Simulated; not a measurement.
# ZnO: H on a O site

What does H on a O site do to the electrons of ZnO (P6_3mc host)? The defect is relaxed in a supercell and its densities are compared with the perfect crystal's.

Method: DFT PBE, scalar-relativistic, plane waves, PAW.

## (1) The system as given

The structure is hexagonal, space group P6_3mc (No. 186). Conventional cell: a = 3.249 Å, b = 3.249 Å, c = 5.206 Å, α = 90.00°, β = 90.00°, γ = 120.00°. Zn (site symmetry 3m) is surrounded by 4 O at 1.97 to 1.98 Å. O (site symmetry 3m) is surrounded by 4 Zn at 1.97 to 1.98 Å.

Coordinates:

```
Zn O
1.0
    -4.87396    2.81398    5.20571
     4.87396   -2.81398    5.20571
     4.87396    8.44195   -5.20571
Zn O
24 24
Direct
  0.41667 0.25000 0.16667
  0.91667 0.75000 0.16667
  0.75000 0.08333 0.33333
  0.25000 0.58333 0.33333
  0.08333 0.91667 0.50000
  0.58333 0.41667 0.50000
  0.41667 0.75000 0.66667
  0.91667 0.25000 0.66667
  0.75000 0.58333 0.83333
  0.25000 0.08333 0.83333
  0.08333 0.41667 0.00000
  0.58333 0.91667 0.00000
  0.00000 0.16667 0.16667
  0.50000 0.66667 0.16667
  0.33333 0.00000 0.33333
  0.83333 0.50000 0.33333
  0.66667 0.83333 0.50000
  0.16667 0.33333 0.50000
  0.00000 0.66667 0.66667
  0.50000 0.16667 0.66667
  0.33333 0.50000 0.83333
  0.83333 0.00000 0.83333
  0.66667 0.33333 0.00000
  0.16667 0.83333 0.00000
  0.18951 0.35617 0.16667
  0.68951 0.85617 0.16667
  0.52284 0.18951 0.33333
  0.02284 0.68951 0.33333
  0.85617 0.02284 0.50000
  0.35617 0.52284 0.50000
  0.18951 0.85617 0.66667
  0.68951 0.35617 0.66667
  0.52284 0.68951 0.83333
  0.02284 0.18951 0.83333
  0.85617 0.52284 0.00000
  0.35617 0.02284 0.00000
  0.60617 0.43950 0.16667
  0.10617 0.93951 0.16667
  0.93951 0.27284 0.33333
  0.43950 0.77284 0.33333
  0.27284 0.10617 0.50000
  0.77284 0.60617 0.50000
  0.60617 0.93951 0.66667
  0.10617 0.43951 0.66667
  0.93951 0.77284 0.83333
  0.43951 0.27284 0.83333
  0.27284 0.60617 0.00000
  0.77284 0.10617 0.00000
```

The runs take a perfect supercell of 48 atoms; the defect goes to fractional position (0.190, 0.356, 0.167).

## (2) The perfect supercell

input.yaml reads:

```yaml
crystal:
  lattice:
    - [-4.873962, 2.813983, 5.205709]
    - [4.873962, -2.813983, 5.205709]
    - [4.873962, 8.44195, -5.205709]
  atoms:
    - { symbol: Zn, position: [0.416666, 0.25, 0.166667] }
    - { symbol: Zn, position: [0.916666, 0.75, 0.166667] }
    - { symbol: Zn, position: [0.75, 0.083334, 0.333333] }
    - { symbol: Zn, position: [0.25, 0.583334, 0.333333] }
    - { symbol: Zn, position: [0.083333, 0.916667, 0.5] }
    - { symbol: Zn, position: [0.583333, 0.416667, 0.5] }
    - { symbol: Zn, position: [0.416666, 0.75, 0.666667] }
    - { symbol: Zn, position: [0.916666, 0.25, 0.666667] }
    - { symbol: Zn, position: [0.75, 0.583334, 0.833333] }
    - { symbol: Zn, position: [0.25, 0.083334, 0.833333] }
    - { symbol: Zn, position: [0.083333, 0.416667, 0.0] }
    - { symbol: Zn, position: [0.583333, 0.916667, 0.0] }
    - { symbol: Zn, position: [0.0, 0.166666, 0.166667] }
    - { symbol: Zn, position: [0.5, 0.666666, 0.166667] }
    - { symbol: Zn, position: [0.333334, 0.0, 0.333333] }
    - { symbol: Zn, position: [0.833334, 0.5, 0.333333] }
    - { symbol: Zn, position: [0.666667, 0.833333, 0.5] }
    - { symbol: Zn, position: [0.166667, 0.333333, 0.5] }
    - { symbol: Zn, position: [0.0, 0.666666, 0.666667] }
    - { symbol: Zn, position: [0.5, 0.166666, 0.666667] }
    - { symbol: Zn, position: [0.333334, 0.5, 0.833333] }
    - { symbol: Zn, position: [0.833334, 0.0, 0.833333] }
    - { symbol: Zn, position: [0.666667, 0.333333, 0.0] }
    - { symbol: Zn, position: [0.166667, 0.833333, 0.0] }
    - { symbol: O, position: [0.189505, 0.356171, 0.166667] }
    - { symbol: O, position: [0.689505, 0.856171, 0.166667] }
    - { symbol: O, position: [0.522839, 0.189505, 0.333333] }
    - { symbol: O, position: [0.022839, 0.689505, 0.333333] }
    - { symbol: O, position: [0.856172, 0.022838, 0.5] }
    - { symbol: O, position: [0.356172, 0.522838, 0.5] }
    - { symbol: O, position: [0.189505, 0.856171, 0.666667] }
    - { symbol: O, position: [0.689505, 0.356171, 0.666667] }
    - { symbol: O, position: [0.522839, 0.689505, 0.833333] }
    - { symbol: O, position: [0.022839, 0.189505, 0.833333] }
    - { symbol: O, position: [0.856172, 0.522838, 0.0] }
    - { symbol: O, position: [0.356172, 0.022838, 0.0] }
    - { symbol: O, position: [0.606171, 0.439505, 0.166667] }
    - { symbol: O, position: [0.106171, 0.939505, 0.166667] }
    - { symbol: O, position: [0.939505, 0.272839, 0.333333] }
    - { symbol: O, position: [0.439505, 0.772839, 0.333333] }
    - { symbol: O, position: [0.272838, 0.106172, 0.5] }
    - { symbol: O, position: [0.772838, 0.606172, 0.5] }
    - { symbol: O, position: [0.606171, 0.939505, 0.666667] }
    - { symbol: O, position: [0.106171, 0.439505, 0.666667] }
    - { symbol: O, position: [0.939505, 0.772839, 0.833333] }
    - { symbol: O, position: [0.439505, 0.272839, 0.833333] }
    - { symbol: O, position: [0.272838, 0.606172, 0.0] }
    - { symbol: O, position: [0.772838, 0.106172, 0.0] }
basis:
  ecutwfc: 420
  fft_grid_basis: typed
kpoints:
  mp_grid: { grid: [2, 2, 2] }
hamiltonian:
  xc: pbe
  pseudopotentials: { kind: paw }
scf:
  occupations: { method: gaussian, width: 0.05 }
output:
  forces: true
  stress: false
  eigenvalues: true
  bader: false
  write_density: true
  volumetric_format: npy
```

Command:

```console
dft run input.yaml --threads 8 --pin off --max-ram 16384MiB --backend cpu --events-out ev --progress --plain --runs-dir out
```

Output (excerpt; [...] marks lines left out):

```text
Warning: the atoms were moved onto the symmetric positions of the space group found under crystal.symmetry.tolerance 1.0e-5 (fractional; no operation is sought that the atoms, as they stand in a round, miss by more than twice it, and no atom is moved by as much as it), and the run uses [...]
Warning: RAYON_NUM_THREADS=8 ignored (pool sized by the plan → 8); use --threads N
[...]
Pseudopotentials: kind: paw
Pseudopotential: Zn, paw, valence charge 12, recommended cutoff 420 eV (normal), Zn.paw
Pseudopotential: O, paw, valence charge 6, recommended cutoff 420 eV (normal), O.paw
Functional definition: PBE
[...]
Crystal: 48 atoms, lattice volume = 571.181 Å³
Basis set: ecut = 420 eV, 11191 PW (Γ), exchange–correlation on 108×108×150 points (8 copies of the dense FFT grid, shifted against one another)
[...]
SCF iter   1: F=—  HF=-93283.938348 eV  |F-HF|=—  |Δ(HF+E_count)|=         —  Δρ=7.29e-4  dr2=1.11e-3  ethr=1.77e-3  ⟨swp⟩=6.0  Hψ=4956  notcnv=0  defer=11
[...]
SCF iter   7: F=-93283.956282 eV  HF=-93283.956282 eV  |F-HF|=4.30e-8  |Δ(HF+E_count)|=   1.83e-6  Δρ=2.30e-6  dr2=3.06e-8  ethr=2.31e-11  ⟨swp⟩=8.0  Hψ=6481  notcnv=0
[...]
SCF converged after 7 iterations
Free energy (F): -93283.956282 eV
[...]
E sigma→0 (E₀):  -93283.956282 eV
Fermi energy:    7.627239 eV
[...]
--- Forces (eV/Å), atoms counted from 1 ---
  atom   1  Zn     0.00005794    -0.00003345    -0.07049855
  atom   2  Zn     0.00005794    -0.00003345    -0.07049855
  atom   3  Zn     0.00005794    -0.00003345    -0.07049855
  atom   4  Zn     0.00005794    -0.00003345    -0.07049855
  atom   5  Zn     0.00005794    -0.00003345    -0.07049855
  atom   6  Zn     0.00005794    -0.00003345    -0.07049855
  atom   7  Zn     0.00005794    -0.00003345    -0.07049855
  atom   8  Zn     0.00005794    -0.00003345    -0.07049855
[...]
--- Band table (eV; the first three rows and the last of 5) ---
[...]
```

It took 5.9 s on 8 threads of Intel Xeon 6975P-C (Granite Rapids), shared host; peak memory 3.6 GiB.

## (3) Relaxing the defect cell

Atoms within 3.2 Å of the site are nudged at random by about 0.03 Å, and the nearest get small starting moments, so that symmetry and spin can break.

Edit input.yaml of step 2 so:

```diff
@@ -6,6 +6,6 @@
   atoms:
-    - { symbol: Zn, position: [0.416666, 0.25, 0.166667] }
+    - { symbol: Zn, position: [0.4159558019, 0.2450155724, 0.1667065131], spin: 0.5 }
     - { symbol: Zn, position: [0.916666, 0.75, 0.166667] }
     - { symbol: Zn, position: [0.75, 0.083334, 0.333333] }
-    - { symbol: Zn, position: [0.25, 0.583334, 0.333333] }
+    - { symbol: Zn, position: [0.2532724004, 0.5818551753, 0.3318895577], spin: 0.5 }
     - { symbol: Zn, position: [0.083333, 0.916667, 0.5] }
@@ -16,5 +16,5 @@
     - { symbol: Zn, position: [0.25, 0.083334, 0.833333] }
-    - { symbol: Zn, position: [0.083333, 0.416667, 0.0] }
+    - { symbol: Zn, position: [0.0827380166, 0.4122016644, -0.0049474844], spin: 0.5 }
     - { symbol: Zn, position: [0.583333, 0.916667, 0.0] }
-    - { symbol: Zn, position: [0.0, 0.166666, 0.166667] }
+    - { symbol: Zn, position: [-0.003180427, 0.1648182097, 0.1661269079], spin: 0.5 }
     - { symbol: Zn, position: [0.5, 0.666666, 0.166667] }
@@ -30,3 +30,3 @@
     - { symbol: Zn, position: [0.166667, 0.833333, 0.0] }
-    - { symbol: O, position: [0.189505, 0.356171, 0.166667] }
+    - { symbol: H, position: [0.1934897667, 0.3578489482, 0.1669322101], spin: 0.5 }
     - { symbol: O, position: [0.689505, 0.856171, 0.166667] }
@@ -54,2 +54,4 @@
     - { symbol: O, position: [0.772838, 0.106172, 0.0] }
+magnetization:
+  spin_polarized: true
 basis:
@@ -67,5 +69,10 @@
   stress: false
-  eigenvalues: true
+  eigenvalues: false
   bader: false
-  write_density: true
+  write_density: false
   volumetric_format: npy
+  populations: true
+relax:
+  adjacent_minimum: "off"
+  max_steps: 30
+  f_tol: 0.05
```

Command:

```console
dft run input.yaml --threads 8 --pin off --max-ram 16384MiB --backend cpu --events-out ev --progress --plain --runs-dir out
```

Output (excerpt; [...] marks lines left out):

```text
settings of this run that can trade accuracy for cost: output.eigenvalues: false. Do not mix this run's numbers with those of runs without the same settings; the input reference describes each key
Warning: RAYON_NUM_THREADS=8 ignored (pool sized by the plan → 8); use --threads N
[...]
[... 2 set-up lines as earlier in the session ...]
Pseudopotential: H, paw, valence charge 1, recommended cutoff 420 eV (normal), H.paw
[... 2 set-up lines as earlier in the session ...]
[...]
WARN: the starting moments were not kept: the SCF closed with an absolute magnetisation of 4.3e-3 μB, where they sum to 2.5 μB in size (5 sites). That is at most 0.1 of that sum. Measured as dr2_m measures the in/out step, that magnetisation stands 3.3e-7 eV from none, at or under the [...]
    35      O      7.2550     0.0000
    36      O      7.2563     0.0000
    37      O      7.2581     0.0000
    38      O      7.2562     0.0000
    39      O      7.2548     0.0000
    40      O      7.2573     0.0000
    41      O      7.2573     0.0000
    42      O      7.2560     0.0000
    43      O      7.2559     0.0000
    44      O      7.2573     0.0000
    45      O      7.2572     0.0000
    46      O      7.2547     0.0000
    47      O      7.2558     0.0000
  spilling = 0.009685 (of n_electrons = 427.000000)
settings of this run that can trade accuracy for cost: output.eigenvalues: false. Do not mix this run's numbers with those of runs without the same settings; the input reference describes each key
```

Wall time 64 s (8 threads of Intel Xeon 6975P-C (Granite Rapids), shared host); peak memory 5.9 GiB.

| step | energy from step 1 (eV) | largest force component (eV/Å) |
| --- | --- | --- |
| 1 | 0.000 | 0.599 |
| 2 | -0.085 | 0.388 |
| 3 | -0.140 | 0.040 |
| 4 | -0.140 | 0.040 |

(Continued in part 2 of 3.)
